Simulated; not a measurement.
# YTe: a line through a two-coordinate scan

How does the energy of YTe (Fm-3m, No. 225; 2 atoms in the cell) vary with volume per atom, at c/a of the conventional cell = 0.662?

Computed with an electronic-structure code (DFT PBE, scalar-relativistic, plane waves, PAW, unless a step's input says otherwise).

4 further runs of the same task are left out: 4 set aside as unsound or not needed.

## (1) The structure to begin with

The structure is cubic, space group Fm-3m (No. 225). Conventional cell: a = 6.168 Å, b = 6.168 Å, c = 6.168 Å, α = 90.00°, β = 90.00°, γ = 90.00°. Y (site symmetry m-3m) has 6 Te at 3.08 Å as nearest neighbours. Around Te (site symmetry m-3m) lie 6 Y at 3.08 Å.

Structure file:

```cif
data_structure
_symmetry_space_group_name_H-M 'Fm-3m'
_symmetry_Int_Tables_number 225
_cell_length_a 6.1680
_cell_length_b 6.1680
_cell_length_c 6.1680
_cell_angle_alpha 90.000
_cell_angle_beta 90.000
_cell_angle_gamma 90.000
_cell_volume 234.66
loop_
_atom_site_label
_atom_site_type_symbol
_atom_site_symmetry_multiplicity
_atom_site_Wyckoff_symbol
_atom_site_fract_x
_atom_site_fract_y
_atom_site_fract_z
_atom_site_occupancy
Y1 Y 4 a 0.00000 0.00000 0.00000 1
Te1 Te 4 b 0.50000 0.00000 0.00000 1
```

It is the result of an earlier relaxation at this level (volume 29.33 Å³/atom; gap on the mesh: none (metal)).

## (2) What is varied

The energy is mapped over volume and the cell's shape.

First coordinate, volume per atom: 5 values from 24.64 to 34.02 Å³. Second coordinate, c/a of the conventional cell: 7 values from 0.598 to 1.109.

Nothing else is relaxed (symmetry fixes all fractional coordinates). Energies count from the relaxed crystal. Points are written as (first, second).

## (3) The run at (24.64 Å³, 0.662)

The input, input.yaml:

```yaml
crystal:
  lattice:
    - [0.0, 3.3381121071, 2.2111654597]
    - [3.3381121071, 0.0, 2.2111654597]
    - [3.3381121071, 3.3381121071, 0.0]
  atoms:
    - { symbol: "Y", position: [0.0, 0.0, 0.0] }
    - { symbol: Te, position: [0.5, 0.5, 0.5] }
basis:
  ecutwfc: 420
kpoints:
  mp_grid: { grid: [14, 14, 14] }
hamiltonian:
  xc: pbe
scf:
  occupations: { method: gaussian, width: 0.15 }
output:
  forces: true
  stress: true
  eigenvalues: true
```

On the command line:

```
$ dft run input.yaml --threads 1 --pin off --max-ram 2048MiB --backend cpu --events-out ev --progress --plain --runs-dir out
```

Output, shortened:

```text
Warning: RAYON_NUM_THREADS=1 ignored (pool sized by the plan → 1); use --threads N
[...]
Pseudopotentials: kind: paw
Pseudopotential: Y, paw, valence charge 11, recommended cutoff 420 eV (normal), Y.paw
Pseudopotential: Te, paw, valence charge 16, recommended cutoff 420 eV (normal), Te.paw
Functional definition: PBE
[...]
Crystal: 2 atoms, lattice volume = 49.278 Å³
Basis set: ecut = 420 eV, 967 PW (Γ), exchange–correlation on 54×54×64 points (8 copies of the dense FFT grid, shifted against one another)
Bands: 18, of which v1, the nominal top of the filled ones, is band 14 counted from 1 (13 counted from 0)
Symmetry: 16 space group operations
Space group: I4/mmm (ITA 139), of the structure as read, at distance tolerance 3.7e-5 Å
k-points: 244 of 2744
[...]
SCF iter   1: F=—  HF=-10822.856353 eV  |F-HF|=—  |Δ(HF+E_count)|=         —  Δρ=6.64e-3  dr2=1.48e-2  ethr=1.77e-3  ⟨swp⟩=5.8  Hψ=24160  notcnv=0
[...]
SCF iter   7: F=-10822.857039 eV  HF=-10822.857039 eV  |F-HF|=6.40e-10  |Δ(HF+E_count)|=   7.66e-8  Δρ=3.11e-6  dr2=3.90e-9  ethr=3.70e-10  ⟨swp⟩=6.5  Hψ=18781  notcnv=0
[...]
SCF converged after 7 iterations
Free energy (F): -10822.857039 eV
[...]
E sigma→0 (E₀):  -10822.847383 eV
Entropy (-TS):   -0.019313 eV (-9.656 meV/atom)
Fermi energy:    14.139278 eV
[...]
--- Forces (eV/Å), atoms counted from 1 ---
  atom   1  Y      0.00000000     0.00000000     0.00000000
  atom   2  Te     0.00000000     0.00000000    -0.00000000
[...]
--- Stress (GPa, compression-positive) ---
       -7.217149       0.000000       0.000000
        0.000000      -7.217149       0.000000
        0.000000       0.000000     216.321699
  P = ⅓ Tr σ = 67.2958 GPa (672.958 kbar)
--- Band table (eV; the first three rows and the last of 244) ---
  k-point 0: bands = ["-29.0994", "-24.4402", "-24.4402", "-24.4371", "-24.1905", "-24.1777", "-10.4062", "-8.7573", "-8.7573", "0.1605", "11.7106", "11.7106", "12.2120", "13.1864", "13.1864", "13.5302", "15.8492", "16.5513"]
[...]
```

Wall time 5.2 s (1 thread of Intel Xeon 6975P-C (Granite Rapids), shared host); peak memory 0.53 GiB.

Energy on the map's scale: 4209 meV/atom.

## (4) Point (26.99 Å³, 0.662)

Changes to input.yaml since step 3:

```diff
@@ -2,5 +2,5 @@
   lattice:
-    - [0.0, 3.3381121071, 2.2111654597]
-    - [3.3381121071, 0.0, 2.2111654597]
-    - [3.3381121071, 3.3381121071, 0.0]
+    - [0.0, 3.4409053835, 2.279255726]
+    - [3.4409053835, 0.0, 2.279255726]
+    - [3.4409053835, 3.4409053835, 0.0]
   atoms:
```

On the command line:

```
$ dft run input.yaml --threads 1 --pin off --max-ram 2048MiB --backend cpu --events-out ev --progress --plain --runs-dir out
```

Output, shortened:

```text
Warning: RAYON_NUM_THREADS=1 ignored (pool sized by the plan → 1); use --threads N
[...]
[... 4 set-up lines as earlier in the session ...]
[...]
Crystal: 2 atoms, lattice volume = 53.972 Å³
Basis set: ecut = 420 eV, 1027 PW (Γ), exchange–correlation on 60×60×72 points (8 copies of the dense FFT grid, shifted against one another)
Bands: 18, of which v1, the nominal top of the filled ones, is band 14 counted from 1 (13 counted from 0)
[... 1 set-up line as earlier in the session ...]
Space group: I4/mmm (ITA 139), of the structure as read, at distance tolerance 3.8e-5 Å
k-points: 244 of 2744
[...]
SCF iter   1: F=—  HF=-10824.588653 eV  |F-HF|=—  |Δ(HF+E_count)|=         —  Δρ=5.87e-3  dr2=1.78e-2  ethr=1.77e-3  ⟨swp⟩=5.8  Hψ=24157  notcnv=0
[...]
SCF iter   7: F=-10824.587725 eV  HF=-10824.587725 eV  |F-HF|=2.58e-9  |Δ(HF+E_count)|=   9.25e-8  Δρ=4.05e-6  dr2=1.03e-8  ethr=3.70e-10  ⟨swp⟩=6.6  Hψ=19215  notcnv=0
[...]
SCF converged after 7 iterations
Free energy (F): -10824.587725 eV
[...]
E sigma→0 (E₀):  -10824.578110 eV
Entropy (-TS):   -0.019230 eV (-9.615 meV/atom)
Fermi energy:    12.698565 eV
[...]
--- Forces (eV/Å), atoms counted from 1 ---
  atom   1  Y      0.00000000     0.00000000    -0.00000000
  atom   2  Te     0.00000000     0.00000000    -0.00000000
[...]
--- Stress (GPa, compression-positive) ---
       -7.819725       0.000000       0.000000
        0.000000      -7.819725       0.000000
        0.000000       0.000000     170.427270
  P = ⅓ Tr σ = 51.5959 GPa (515.959 kbar)
--- Band table (eV; the first three rows and the last of 244) ---
  k-point 0: bands = ["-30.4952", "-25.5062", "-25.4598", "-25.4598", "-25.3000", "-25.2910", "-11.5537", "-10.3184", "-10.3184", "-0.9025", "10.3648", "10.3648", "10.9083", "11.9807", "11.9807", "12.3017", "13.5873", "15.0170"]
[...]
```

Run time: 5.6 s. Hardware: 1 thread of Intel Xeon 6975P-C (Granite Rapids), shared host; peak memory 0.54 GiB.

On the map this point reads 3343 meV/atom.

## (5) Changed: mp_grid.shift [0.5, 0.5, 0.5], n_extra_bands 32, mixing.algorithm msr1, mixing.beta 0.9

Changes to input.yaml since step 4:

```diff
@@ -11,3 +11,3 @@
 kpoints:
-  mp_grid: { grid: [14, 14, 14] }
+  mp_grid: { grid: [14, 14, 14], shift: [0.5, 0.5, 0.5] }
 hamiltonian:
@@ -16,5 +16,7 @@
   occupations: { method: gaussian, width: 0.15 }
+  n_extra_bands: 32
+  mixing: { algorithm: msr1, beta: 0.9 }
 output:
   forces: true
+  eigenvalues: true
   stress: true
-  eigenvalues: true
```

On the command line:

```
$ dft run input.yaml --threads 1 --pin off --max-ram 2048MiB --backend cpu --events-out ev --progress --plain --runs-dir out
```

Output, shortened:

```text
Warning: crystal.symmetry: narrowed to the stabiliser of the k-point mesh — unitary ops 16 → 4; excluded 12 operations that carry a point of the 14×14×14 mesh (shift [0.5, 0.5, 0.5]) off the mesh (the run samples exactly the mesh kpoints.mp_grid names, as under crystal.symmetry.detect: [...]
Warning: RAYON_NUM_THREADS=1 ignored (pool sized by the plan → 1); use --threads N
scf.n_extra_bands = 32 over 14 filled bands (N_el = 27.0): the run solves 46 bands
[...]
[... 4 set-up lines as earlier in the session ...]
[...]
Crystal: 2 atoms, lattice volume = 53.972 Å³
Basis set: ecut = 420 eV, 1027 PW (Γ), exchange–correlation on 60×60×72 points (8 copies of the dense FFT grid, shifted against one another)
Bands: 46, of which v1, the nominal top of the filled ones, is band 14 counted from 1 (13 counted from 0)
Symmetry: 4 space group operations
k-points: 735 of 2744
[...]
SCF iter   1: F=—  HF=-10824.589261 eV  |F-HF|=—  |Δ(HF+E_count)|=         —  Δρ=5.87e-3  dr2=1.77e-2  ethr=1.77e-3  ⟨swp⟩=5.4  Hψ=165018  notcnv=0  defer=13263
[...]
SCF iter   7: F=-10824.587937 eV  HF=-10824.587937 eV  |F-HF|=6.55e-10  |Δ(HF+E_count)|=   8.36e-8  Δρ=3.06e-6  dr2=6.58e-9  ethr=3.70e-10  ⟨swp⟩=13.3  Hψ=241841  notcnv=0
[...]
SCF converged after 7 iterations
Free energy (F): -10824.587937 eV
[...]
E sigma→0 (E₀):  -10824.578709 eV
Entropy (-TS):   -0.018456 eV (-9.228 meV/atom)
Fermi energy:    12.703004 eV
[...]
--- Forces (eV/Å), atoms counted from 1 ---
  atom   1  Y      0.00000000     0.00000000     0.00000000
  atom   2  Te     0.00000000     0.00000000     0.00000000
[...]
--- Stress (GPa, compression-positive) ---
       -7.852955       0.023931      -0.080047
        0.023931      -7.852955      -0.080047
       -0.080047      -0.080047     170.360508
  P = ⅓ Tr σ = 51.5515 GPa (515.515 kbar)
--- Band table (eV; the first three rows and the last of 735) ---
[...]
```

It took 30 s on 1 thread of Intel Xeon 6975P-C (Granite Rapids), shared host; peak memory 1.4 GiB.

| run | ending | energy change | pressure (GPa) | gap (eV) | force (eV/Å) | cycles | time |
| --- | --- | --- | --- | --- | --- | --- | --- |
| step 4 | converged | 0 | 51.6 | 0.00 | 0.00 | 7 | 5.6 s |
| variant | converged | -0.1 meV/atom | 51.6 | 0.00 | 0.00 | 7 | 30 s |

Changing the k-point mesh, band count and mixing hardly moves the energy: -0.1 meV/atom. Cost: 30 s against 5.6 s.

## (6) Point (29.33 Å³, 0.662)

Changes to input.yaml since step 4:

```diff
@@ -2,5 +2,5 @@
   lattice:
-    - [0.0, 3.4409053835, 2.279255726]
-    - [3.4409053835, 0.0, 2.279255726]
-    - [3.4409053835, 3.4409053835, 0.0]
+    - [0.0, 3.5378612259, 2.343479276]
+    - [3.5378612259, 0.0, 2.343479276]
+    - [3.5378612259, 3.5378612259, 0.0]
   atoms:
```

On the command line:

```
$ dft run input.yaml --threads 1 --pin off --max-ram 2048MiB --backend cpu --events-out ev --progress --plain --runs-dir out
```

Output, shortened:

```text
Warning: RAYON_NUM_THREADS=1 ignored (pool sized by the plan → 1); use --threads N
[...]
[... 4 set-up lines as earlier in the session ...]
[...]
Crystal: 2 atoms, lattice volume = 58.664 Å³
Basis set: ecut = 420 eV, 1147 PW (Γ), exchange–correlation on 60×60×72 points (8 copies of the dense FFT grid, shifted against one another)
Bands: 18, of which v1, the nominal top of the filled ones, is band 14 counted from 1 (13 counted from 0)
[... 1 set-up line as earlier in the session ...]
Space group: I4/mmm (ITA 139), of the structure as read, at distance tolerance 3.9e-5 Å
k-points: 244 of 2744
[...]
SCF iter   1: F=—  HF=-10825.912300 eV  |F-HF|=—  |Δ(HF+E_count)|=         —  Δρ=5.99e-3  dr2=2.55e-2  ethr=1.77e-3  ⟨swp⟩=5.7  Hψ=24054  notcnv=0
[...]
SCF iter   7: F=-10825.908571 eV  HF=-10825.908571 eV  |F-HF|=7.68e-9  |Δ(HF+E_count)|=   1.10e-7  Δρ=4.83e-6  dr2=1.94e-8  ethr=3.70e-10  ⟨swp⟩=6.8  Hψ=20115  notcnv=0
[...]
SCF converged after 7 iterations
Free energy (F): -10825.908571 eV
[...]
E sigma→0 (E₀):  -10825.898980 eV
Entropy (-TS):   -0.019182 eV (-9.591 meV/atom)
Fermi energy:    11.513800 eV
[...]
--- Forces (eV/Å), atoms counted from 1 ---
  atom   1  Y      0.00000000     0.00000000     0.00000000
  atom   2  Te     0.00000000    -0.00000000     0.00000000
[...]
--- Stress (GPa, compression-positive) ---
       -7.697105       0.000000       0.000000
        0.000000      -7.697105       0.000000
        0.000000       0.000000     132.727339
  P = ⅓ Tr σ = 39.1110 GPa (391.110 kbar)
--- Band table (eV; the first three rows and the last of 244) ---
  k-point 0: bands = ["-31.7595", "-26.4287", "-26.3678", "-26.3678", "-26.2742", "-26.2677", "-12.5901", "-11.6766", "-11.6766", "-1.7897", "9.2239", "9.2239", "9.8088", "10.9496", "10.9496", "11.2495", "11.7130", "13.6975"]
[...]
```

Wall time 6.3 s (1 thread of Intel Xeon 6975P-C (Granite Rapids), shared host); peak memory 0.56 GiB.

That is 2683 meV/atom from the zero.

(Continued in part 2 of 2.)
